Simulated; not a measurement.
# TlBi2 (101): surface energy and levels, part 3 of 4

This session takes TlBi2 and sets out to relax the bulk, then compute energy, relaxation and work function or band edges of the (101) face.

DFT PBE, scalar-relativistic, plane waves, PAW. Earlier steps stand in the parts before.

### Step 9. Relaxing the (101) slab

File input.yaml:

```yaml
crystal:
  lattice:
    - [5.7652830932, 0.0, 0.0]
    - [-2.8826415466, 6.0380531675, 0.0]
    - [0.0, 0.0, 24.3590771978]
  atoms:
    - { symbol: Bi, position: [0.5349032679, 0.0698065358, 0.307893437] }
    - { symbol: Tl, position: [0.8418839215, 0.6837678429, 0.3271040933] }
    - { symbol: Bi, position: [0.1488645751, 0.2977291501, 0.3463147496] }
    - { symbol: Bi, position: [0.3767871894, 0.7535743787, 0.4231573748] }
    - { symbol: Tl, position: [0.6837678429, 0.3675356859, 0.4423680311] }
    - { symbol: Bi, position: [0.9907484965, 0.9814969931, 0.4615786874] }
    - { symbol: Bi, position: [0.2186711108, 0.4373422217, 0.5384213126] }
    - { symbol: Tl, position: [0.5256517644, 0.0513035288, 0.5576319689] }
    - { symbol: Bi, position: [0.832632418, 0.665264836, 0.5768426252] }
    - { symbol: Bi, position: [0.0605550323, 0.1211100646, 0.6536852504] }
    - { symbol: Tl, position: [0.3675356859, 0.7350713718, 0.6728959067] }
    - { symbol: Bi, position: [0.6745163395, 0.349032679, 0.692106563] }
basis:
  ecutwfc: 420
kpoints:
  mp_grid: { grid: [7, 6, 1] }
hamiltonian:
  xc: pbe
scf:
  occupations: { method: gaussian, width: 0.1 }
output:
  forces: true
  eigenvalues: true
  write_density: true
  write_potential: true
  elf: true
  volumetric_format: npy
relax:
  adjacent_minimum: "off"
  f_tol: 0.02
  max_steps: 60
efield:
  axis: 3
  dipole_correction: true
  ramp_width: 0.04
```

The run is started by

```bash
$ dft run input.yaml --threads 4 --pin off --max-ram 10240MiB --backend cpu --events-out ev --progress --plain --runs-dir out
```

What it wrote:

```text
Warning: crystal.symmetry: narrowed to the stabiliser of the k-point mesh — unitary ops 2 → 1; excluded 1 operation that carries a point of the 7×6×1 mesh (shift [0, 0, 0]) off the mesh (the run samples exactly the mesh kpoints.mp_grid names, as under crystal.symmetry.detect: false, and its converged state has the mesh's symmetry, not the crystal's; ε∞, the Born charges and the force constants of a linear response (`dielectric:` by the response, `phonons.method: dfpt`) are averaged over those of the crystal's operations that the state keeps within a tolerance, where `mesh_tensors`, `unaveraged_element` or `gamma_mean_max_change_ev_ang2` stands beside them; a row that `dielectric.field_direction` solves alone is averaged likewise, with nothing beside; a Γ-centred mesh of equal divisions is mapped onto itself by every operation and keeps the whole group, as does a half-shifted one under kpoints.further_shifts: images)
Warning: RAYON_NUM_THREADS=4 ignored (pool sized by the plan → 4); use --threads N
Engine: dft, aarch64-unknown-linux-gnu
Pseudopotentials: kind: paw
Pseudopotential: Bi, paw, valence charge 15, recommended cutoff 420 eV (normal), Bi.paw
Pseudopotential: Tl, paw, valence charge 13, recommended cutoff 420 eV (normal), Tl.paw
Functional definition: PBE
  parameter kappa = 0.804
  parameter beta = 0.06672455060314922
  exchange = pbe_x(kappa = kappa, mu = beta*pi^2/3)
  correlation = pbe_c(beta = beta)
Crystal: 12 atoms, lattice volume = 847.966 Å³
Basis set: ecut = 420 eV, 16613 PW (Γ), exchange–correlation on 80×90×360 points (8 copies of the dense FFT grid, shifted against one another)
Bands: 104, of which v1, the nominal top of the filled ones, is band 86 counted from 1 (85 counted from 0)
Symmetry: 1 space group operations
k-points: 22 of 42 (time reversal used)
Non-local potential: Bi, projectors of the file, l = 0: 2, l = 1: 2, l = 2: 2, l = 3: 2
Non-local potential: Tl, projectors of the file, l = 0: 2, l = 1: 2, l = 2: 2, l = 3: 1
PAW form: soft (Blöchl's): semilocal exchange-correlation on the pseudo side does not see the compensation charge
PAW one-centre angular grid: Bi, 590 points (default); XC on 64 Gauss nodes
PAW one-centre angular grid: Tl, 590 points (default); XC on 64 Gauss nodes
Initial density: superposition of atomic densities (neutral atoms: chi_scale 0, normalization atom), corrected by the library's trained network
Initial wavefunctions: pseudopotential atomic-orbital guess
Functional: x = pbe(κ = 0.804, μ = 0.2195149727645171), c = pbe(β = 0.06672455060314922)
SCF iter   1: F=—  HF=-144947.817441 eV  |F-HF|=—  |Δ(HF+E_count)|=         —  Δρ=1.33e-3  dr2=4.36e-2  ethr=1.77e-3  p=-0.000 e·Å  D=-8.43e-13 V/Å  ΔV_dip=0.00 eV  dr2_dipole=2.66e-7  V_vac-E_F(+/−)=4.10/4.10 eV  ⟨swp⟩=6.5  Hψ=9808  notcnv=0  defer=7
efield: sawtooth ramp at fractional position 0.9800 (placed from the atoms, in the widest stretch of the axis that holds none; the zero of the levels goes with the place), width 0.0400; the density the first Hamiltonian is built on has a dipole p = -0.000 e·Å; the dipole correction subtracts the counter field D = -8.43e-13 V/Å, which shifts the + side's vacuum level by +0.00 eV against the − side's; the planar-averaged density in the ramp window peaks in size at 1.4e-5 e/Å³
preconditioner: auto → LDOS  [metal: Δε(μ)=0.074 eV  Ē_g=16.980 eV  σ=0.100 eV  W_gap=0.39  n_scr=128 (ndim 8)  ℏωp=16.7 eV  f_vac=0.489  D(μ)=7.17/eV (n_scr^D=30)  β→1.0]
SCF iter   2: F=—  HF=-144947.813556 eV  |F-HF|=—  |Δ(HF+E_count)|=   3.89e-3  Δρ=6.78e-4  dr2=6.14e-3  ethr=2.54e-5  p=-0.000 e·Å  D=-8.37e-6 V/Å  ΔV_dip=0.00 eV  dr2_dipole=2.04e-7  V_vac-E_F(+/−)=4.08/4.08 eV  ⟨swp⟩=2.0  Hψ=4542  notcnv=0  defer=26
SCF iter   3: F=—  HF=-144947.813007 eV  |F-HF|=—  |Δ(HF+E_count)|=   5.49e-4  Δρ=2.70e-4  dr2=1.42e-3  ethr=3.57e-6  p=-0.000 e·Å  D=-1.45e-6 V/Å  ΔV_dip=0.00 eV  dr2_dipole=1.38e-8  V_vac-E_F(+/−)=4.08/4.08 eV  ⟨swp⟩=2.0  Hψ=3982  notcnv=0  defer=26
SCF iter   4: F=—  HF=-144947.812797 eV  |F-HF|=—  |Δ(HF+E_count)|=   2.10e-4  Δρ=6.27e-5  dr2=6.34e-5  ethr=8.28e-7  p=-0.000 e·Å  D=-1.49e-7 V/Å  ΔV_dip=0.00 eV  dr2_dipole=2.79e-10  V_vac-E_F(+/−)=4.08/4.08 eV  ⟨swp⟩=2.0  Hψ=3976  notcnv=0  defer=26
iter 5 did not close the SCF: its close was put off for the readings that it lacked (scf_convergence_deferred on its scf_iter line)
SCF iter   5: F=-144947.812796 eV  HF=-144947.812798 eV  |F-HF|=2.44e-6  |Δ(HF+E_count)|=   1.75e-6  Δρ=1.99e-5  dr2=6.42e-6  ethr=3.69e-8  p=0.000 e·Å  D=2.70e-7 V/Å  ΔV_dip=-0.00 eV  dr2_dipole=8.45e-11  V_vac-E_F(+/−)=4.08/4.08 eV  ⟨swp⟩=2.0  Hψ=3786  notcnv=0  defer=26
SCF iter   6: F=-144947.812799 eV  HF=-144947.812799 eV  |F-HF|=2.67e-8  |Δ(HF+E_count)|=   2.57e-8  Δρ=6.68e-6  dr2=6.00e-7  ethr=3.73e-9  p=0.000 e·Å  D=1.02e-7 V/Å  ΔV_dip=-0.00 eV  dr2_dipole=1.73e-11  V_vac-E_F(+/−)=4.08/4.08 eV  ⟨swp⟩=17.9  Hψ=24627  notcnv=0
SCF 1 converged in 6 iterations: F = -144947.812799 eV  dr2 = 6.00e-7
relax step   1: F+E_penalty+E_count = -144947.81279853 eV  Δ(F+E_penalty+E_count) = +0.000e0 eV  max|allowed force component| = 4.736e-1 eV/Å  Δτ_max = 0.0000 Å  (6 SCF iters, dr2 threshold 1.00e-5 eV, accepted)
[... from here on, the SCF cycles and remarks between the steps are left out ...]
relax step   2: F+E_penalty+E_count = -144948.10311065 eV  Δ(F+E_penalty+E_count) = -2.903e-1 eV  max|allowed force component| = 2.187e-1 eV/Å  Δτ_max = 0.1658 Å  (5 SCF iters, dr2 threshold 1.40e-5 eV, accepted)
relax step   3: F+E_penalty+E_count = -144948.13128345 eV  Δ(F+E_penalty+E_count) = -2.817e-2 eV  max|allowed force component| = 2.238e-1 eV/Å  Δτ_max = 0.1225 Å  (6 SCF iters, dr2 threshold 2.99e-6 eV, accepted)
relax step   4: F+E_penalty+E_count = -144948.15681623 eV  Δ(F+E_penalty+E_count) = -2.553e-2 eV  max|allowed force component| = 3.259e-2 eV/Å  Δτ_max = 0.0779 Å  (5 SCF iters, dr2 threshold 1.07e-5 eV, accepted)
relax step   5: F+E_penalty+E_count = -144948.15907396 eV  Δ(F+E_penalty+E_count) = -2.258e-3 eV  max|allowed force component| = 2.697e-2 eV/Å  Δτ_max = 0.0140 Å  (5 SCF iters, accepted)
relax step   6: F+E_penalty+E_count = -144948.16160662 eV  Δ(F+E_penalty+E_count) = -2.533e-3 eV  max|allowed force component| = 2.293e-2 eV/Å  Δτ_max = 0.0552 Å  (6 SCF iters, accepted)
relax step   7: F+E_penalty+E_count = -144948.16363682 eV  Δ(F+E_penalty+E_count) = -2.030e-3 eV  max|allowed force component| = 2.757e-2 eV/Å  Δτ_max = 0.0360 Å  (6 SCF iters, accepted)
relax step   8: F+E_penalty+E_count = -144948.16492872 eV  Δ(F+E_penalty+E_count) = -1.292e-3 eV  max|allowed force component| = 2.087e-2 eV/Å  Δτ_max = 0.0262 Å  (6 SCF iters, dr2 threshold 5.49e-7 eV, accepted)
relax step   9: F+E_penalty+E_count = -144948.16455062 eV  Δ(F+E_penalty+E_count) = +3.781e-4 eV  max|allowed force component| = 4.151e-2 eV/Å  Δτ_max = 0.0716 Å  (6 SCF iters, rejected (line search))
relax step  10: F+E_penalty+E_count = -144948.16599905 eV  Δ(F+E_penalty+E_count) = -1.070e-3 eV  max|allowed force component| = 8.694e-3 eV/Å  Δτ_max = 0.0323 Å  (6 SCF iters, accepted)
WARN: The output density's exchange-correlation potential varies sharply where the density is thin. Do not read a vacuum level from v_tot or v_xc, or from such a field of the output density. On a cell that repeats whose density bears no net charge and no dipole along the vacuum's axis use v_es (v_loc + v_h of the components); under efield.dipole_correction with no amplitude use v_es + v_field, which holds any external_charges[].barrier, or the levels of the report's work_function block, which leave it out; under a non-zero efield.amplitude the vacuum is tilted and has no level; on a cell that repeats and bears such a dipole with no correction it is tilted too, and efield.dipole_correction with no amplitude gives each side of its ramp a level where efield: is served; in a cell that repeats whose density bears a net charge (total_charge, or a fill off its count) it is curved and has none; of a slab under crystal.periodic whose density bears no net charge use v_es, which has a level on each side, short of where the two are joined; of another it falls or rises all the way out and has none; of a slab beside external_charges read slab_vacuum_level instead, which it has where they leave it neutral. The grid or the basis barely resolves most such structure, and the values can differ between equally converged runs; as a rule a tighter scf.convergence.dr2_threshold does not remove it. Where the density itself ripples (under the LDA too) a higher basis.ecutwfc lessens it. The files hold the spikes' plane waves up to the density's cutoff. Files: v_tot_of_output_density and the like, and their columns of v_z.tsv (output.write_potential); v_xc_of_output_density and the like, and their columns of v_comp_z.tsv (output.write_potential_components). Measured: with its Gaussian average of σ = 0.25 Å subtracted twice, the exchange-correlation potential is over 0.1 eV at 156 of the grid points where the equally averaged density (valence and model cores) is under 1e-3 e/Å³, and 0.267 eV at the most among them, at an averaged density of 4.4e-8 e/Å³. See output.write_potential in the manual, Limitations
SCF converged after 6 iterations
Free energy (F): -144948.165999 eV
Harris-Foulkes:  -144948.165999 eV  (|F-HF|=7.39e-9)
Internal energy: -144948.135982 eV  (E = F + TS)
E sigma→0 (E₀):  -144948.150991 eV
Entropy (-TS):   -0.030017 eV (-2.501 meV/atom)
Fermi energy:    2.689722 eV
Dipole field:    D = -0.000001 V/Å  (p = -0.000003 e·Å, saw-weighted, corrected)
Work function:   Φ+ = 3.8203 eV   Φ− = 3.8203 eV
Levels:          The Fermi level and band energies are counted from a zero that moves with the ramp; work functions are not
--- Per-component energies (eV) ---
  E_band       = -2093.575593
  E_kinetic    = 3743.063430
  E_local      = -107489.701253  (includes V_loc(G=0)·N_el)
  E_nonlocal   = 5744.623833
  E_hartree    = 50498.517702
  E_xc         = -2129.649429
  E_vxc        = -1716.785001  (∫ρ·V_xc dr)
  E_paw        = -125956.864017  (= ΣΔE_a)
  E_vpaw       = -3371.829889  (= ΣTr[D̂ρ^β])
  E_aug_tail   = -0.003336  (compensation charges beyond the density's cutoff)
  E_efield     = 0.000000  (sawtooth field / dipole correction)
  E_vefield    = 0.000000  (∫n·V_field dr)
  E_ewald      = 30641.877088
  E_smearing   = -0.030017  (= −TS)
  E_closure    = 0.000000  (closes the sum)
  Σ components = -144948.165999   (vs F -144948.165999, Δ=0.00e0)
--- Forces (eV/Å), atoms counted from 1 ---
  atom   1  Bi    -0.00098446     0.00161078    -0.00655823
  atom   2  Tl    -0.00042434    -0.00107800    -0.00560178
  atom   3  Bi    -0.00027949     0.00436326    -0.00061414
  atom   4  Bi     0.00120498     0.00350080     0.00332317
  atom   5  Tl     0.00317030    -0.00078706    -0.00082903
  atom   6  Bi    -0.00264464     0.00421554     0.00869440
  atom   7  Bi     0.00264393    -0.00421667    -0.00869372
  atom   8  Tl    -0.00317025     0.00078679     0.00082968
  atom   9  Bi    -0.00120463    -0.00350125    -0.00332245
  atom  10  Bi     0.00027806    -0.00436286     0.00061250
  atom  11  Tl     0.00042453     0.00107836     0.00560166
  atom  12  Bi     0.00098620    -0.00160981     0.00655791
  max |Σ_I F_I| component: 1.87e-7 eV/Å
--- Band table (eV; the first three rows and the last of 22) ---
  k-point 0: bands = ["-20.2921", "-20.2843", "-20.2731", "-20.2634", "-20.2603", "-20.2593", "-20.2206", "-20.2192", "-20.2183", "-20.2128", "-20.1983", "-20.1938", "-20.1931", "-20.1920", "-20.1645", "-20.1629", "-20.1559", "-20.1537", "-20.1532", "-20.1514", "-20.1197", "-20.0975", "-20.0937", "-20.0933", "-20.0845", "-20.0777", "-20.0741", "-20.0680", "-20.0392", "-20.0206", "-19.9333", "-19.9333", "-19.9242", "-19.9228", "-19.9041", "-19.9041", "-19.8887", "-19.8887", "-19.8738", "-19.8726", "-9.8628", "-9.6126", "-8.9860", "-8.9857", "-8.9551", "-8.9074", "-8.9041", "-8.9031", "-8.8970", "-8.8958", "-8.8820", "-8.8819", "-8.8380", "-8.7975", "-8.7872", "-8.7315", "-8.7157", "-8.7048", "-8.6859", "-8.6659", "-8.6464", "-8.5600", "-8.1416", "-7.6744", "-7.2002", "-7.1886", "-6.6240", "-6.6006", "-3.4082", "-3.0558", "-3.0043", "-2.5880", "-0.9545", "-0.5861", "-0.5217", "-0.3231", "0.0006", "0.0301", "0.3372", "0.5950", "0.6469", "0.8423", "1.2325", "1.3225", "1.6284", "1.8191", "2.1858", "2.6142", "2.6379", "3.7464", "3.8881", "4.0764", "4.3789", "4.4207", "4.8748", "4.9492", "4.9678", "5.5349", "5.7795", "6.1690", "6.2238", "6.2550", "6.4516", "6.7986"]
[... 3 lines left out ...]
--- Relaxed structure (10 steps of the walk, 9 accepted, 0 SCFs on fresh bases) ---
  F+E_penalty+E_count = -144948.16599905 eV   max|allowed force component| = 8.694e-3 eV/Å
  atoms:
    - { symbol: Bi, position: [0.546602271747185, 0.09626591887673047, 0.3123165118679668] }
    - { symbol: Tl, position: [0.8531144755012907, 0.7065646789636179, 0.3168577362915811] }
    - { symbol: Bi, position: [0.14393665719540896, 0.29005975867675987, 0.3517324052660061] }
    - { symbol: Bi, position: [0.384050011206208, 0.7694667254566784, 0.4123666904292261] }
    - { symbol: Tl, position: [0.6853987803228654, 0.3724726294684576, 0.4454476749764869] }
    - { symbol: Bi, position: [0.9869974505051846, 0.9739624885755817, 0.45466872618772874] }
    - { symbol: Bi, position: [0.2224222780667539, 0.4448768611095452, 0.545331283587078] }
    - { symbol: Tl, position: [0.5240209089451257, 0.04636668995813025, 0.554552296154055] }
    - { symbol: Bi, position: [0.825369623111879, 0.6493725087382245, 0.5876333153483232] }
    - { symbol: Bi, position: [0.06548298078101095, 0.12877943406100764, 0.6482676035208121] }
    - { symbol: Tl, position: [0.35630505634861476, 0.712274432934257, 0.6831422709113825] }
    - { symbol: Bi, position: [0.6628171504684731, 0.32257316158100924, 0.6876834854593533] }
```

Wall time 13 min (4 threads of Arm Neoverse V2, shared host); peak memory 3 GiB.

Relaxation path:

```
step  E - E(step 1) (eV/cell)  largest force component (eV/Å)
   1                   0.0000                          0.4736
   2                  -0.2903                          0.2187
   3                  -0.3185                          0.2238
   4                  -0.3440                          0.0326
   5                  -0.3463                          0.0270
   6                  -0.3488                          0.0229
   7                  -0.3508                          0.0276
   8                  -0.3521                          0.0209
   9                  -0.3518                          0.0415
  10                  -0.3532                          0.0087
```

Step 1 is the start. Step 9 was tried and not accepted.

This gives work function 3.82 eV.

Plane-averaged electrostatic potential energy of an electron across the slab, counted from the Fermi level:

z (Å), V (eV) and a bar:
```
     1.62       3.82 ##############################
     2.17       3.82 ##############################
     2.44       3.82 ##############################
     2.98       3.82 ##############################
     3.25       3.82 ##############################
     3.79       3.82 ##############################
     4.33       3.81 ##############################
     4.60       3.80 ##############################
     5.14       3.75 ##############################
     5.41       3.69 ##############################
     5.95       3.35 #############################
     6.50       2.03 ##########################
     6.77       0.25 ######################
     7.31      -6.88 ######
     7.58      -9.09 #
     8.12      -9.74 
     8.39      -8.09 ####
     8.93      -4.08 #############
     9.47      -2.78 ###############
     9.74      -4.47 ############
    10.28      -8.32 ###
    10.56      -9.50 #
    11.10      -8.76 ##
    11.64      -2.87 ###############
    11.91      -0.05 #####################
    12.45      -0.05 #####################
    12.72      -2.87 ###############
    13.26      -8.76 ##
    13.80      -9.50 #
    14.07      -8.32 ###
    14.62      -4.47 ############
    14.89      -2.78 ###############
    15.43      -4.08 #############
    15.97      -8.09 ####
    16.24      -9.74 
    16.78      -9.09 #
    17.05      -6.88 ######
    17.59       0.25 ######################
    17.86       2.03 ##########################
    18.40       3.35 #############################
    18.95       3.69 ##############################
    19.22       3.75 ##############################
    19.76       3.80 ##############################
    20.03       3.81 ##############################
    20.57       3.82 ##############################
    21.11       3.82 ##############################
    21.38       3.82 ##############################
    21.92       3.82 ##############################
    22.19       3.82 ##############################
    22.74       3.82 ##############################
```

Density in a lattice plane of the grid's cell (edges 6.69 and 24.36 Å, at 0.524 of the third edge), which holds Bi and Tl.

Ten even steps from '0' (0.00 e/Å³) to '9' (5.95 e/Å³):
```
000000
000000
000000
000000
000000
002000
000000
000000
920000
000000
002000
000002
000000
450000
000000
000000
000000
000000
000000
000000
```
Columns run along the first of these edges and rows up along the second, over one cell in 6 and 20 even steps from the bottom left corner. Atoms in the plane (fractional): Bi at (0.10, 0.31), Tl at (0.05, 0.55).

ELF in the same plane.

Ten even steps from ' ' (0.00) to '@' (0.65):
```
            
            
            
  ..::      
  ##%%::::==
::****--++**
::**++::--==
++--..==--..
  **::++==--
==::::::....
--==**--++**
++::--..****
++**==..::++
++==++....++
@@@@::    --
--::        
            
            
            
            
```
Columns run along the first of these edges and rows up along the second, over one cell in 6 and 20 even steps from the bottom left corner. Atoms in the plane (fractional): Bi at (0.10, 0.31), Tl at (0.05, 0.55).

Both are smooth fields of the valence electrons: close to the nuclei they are not physical.

Outside the cores ELF peaks at 0.65 beside Bi, off the lines to its neighbours, 1.7 Å from Bi; 0.51 on the Bi–Bi line, 1.5 Å from Bi.

### Step 10. Changing settings: xc_grid 3, mp_grid.shift [0.5, 0.5, 0.0], lower_state_search off

File input.yaml:

```yaml
crystal:
  lattice:
    - [5.7652830932, 0.0, 0.0]
    - [-2.8826415466, 6.0380531675, 0.0]
    - [0.0, 0.0, 24.3590771978]
  atoms:
    - { symbol: Bi, position: [0.5466022717, 0.0962659189, 0.3123165119] }
    - { symbol: Tl, position: [0.8531144755, 0.706564679, 0.3168577363] }
    - { symbol: Bi, position: [0.1439366572, 0.2900597587, 0.3517324053] }
    - { symbol: Bi, position: [0.3840500112, 0.7694667255, 0.4123666904] }
    - { symbol: Tl, position: [0.6853987803, 0.3724726295, 0.445447675] }
    - { symbol: Bi, position: [0.9869974505, 0.9739624886, 0.4546687262] }
    - { symbol: Bi, position: [0.2224222781, 0.4448768611, 0.5453312836] }
    - { symbol: Tl, position: [0.5240209089, 0.04636669, 0.5545522962] }
    - { symbol: Bi, position: [0.8253696231, 0.6493725087, 0.5876333153] }
    - { symbol: Bi, position: [0.0654829808, 0.1287794341, 0.6482676035] }
    - { symbol: Tl, position: [0.3563050563, 0.7122744329, 0.6831422709] }
    - { symbol: Bi, position: [0.6628171505, 0.3225731616, 0.6876834855] }
basis:
  ecutwfc: 420
  xc_grid: 3
kpoints:
  mp_grid: { grid: [7, 6, 1], shift: [0.5, 0.5, 0.0] }
hamiltonian:
  xc: pbe
scf:
  occupations: { method: gaussian, width: 0.1 }
  lower_state_search: "off"
output:
  forces: true
  eigenvalues: true
efield:
  axis: 3
  dipole_correction: true
  ramp_width: 0.04
```

The run is started by

```bash
$ dft run input.yaml --threads 4 --pin off --max-ram 10240MiB --backend cpu --events-out ev --progress --plain --runs-dir out
```

What it wrote, shortened:

```text
Warning: RAYON_NUM_THREADS=4 ignored (pool sized by the plan → 4); use --threads N
[...]
Pseudopotentials: kind: paw
Pseudopotential: Bi, paw, valence charge 15, recommended cutoff 420 eV (normal), Bi.paw
Pseudopotential: Tl, paw, valence charge 13, recommended cutoff 420 eV (normal), Tl.paw
Functional definition: PBE
[...]
Crystal: 12 atoms, lattice volume = 847.966 Å³
[...]
  atom   1  Bi     0.00569579     0.09404090    -0.00280483
  atom   2  Tl     0.00084307    -0.03240977    -0.00796012
  atom   3  Bi    -0.00335558     0.00813528    -0.10366267
  atom   4  Bi     0.00035276    -0.02281954     0.06774504
  atom   5  Tl     0.00217624     0.02243813     0.00535253
  atom   6  Bi    -0.01350128    -0.07522840    -0.00053263
  atom   7  Bi     0.01350082     0.07522760     0.00053311
  atom   8  Tl    -0.00217617    -0.02243815    -0.00535192
[...]
--- Band table (eV; the first three rows and the last of 21) ---
[...]
```

It took 59 s on 4 threads of Arm Neoverse V2, shared host; peak memory 2.9 GiB.

| run | ending | energy change | gap (eV) | force (eV/Å) | cycles | time |
| --- | --- | --- | --- | --- | --- | --- |
| step 9 | converged | 0 | 0.00 | 0.01 | - | 13 min |
| variant | converged | +3.0 meV/atom | 0.00 | 0.10 | 7 | 59 s |

Changing the numerical grids, k-point mesh and search for lower states moves the energy by +3.0 meV/atom, and the largest force goes from 0.01 to 0.10 eV/Å.

[end of part 3 of 4]
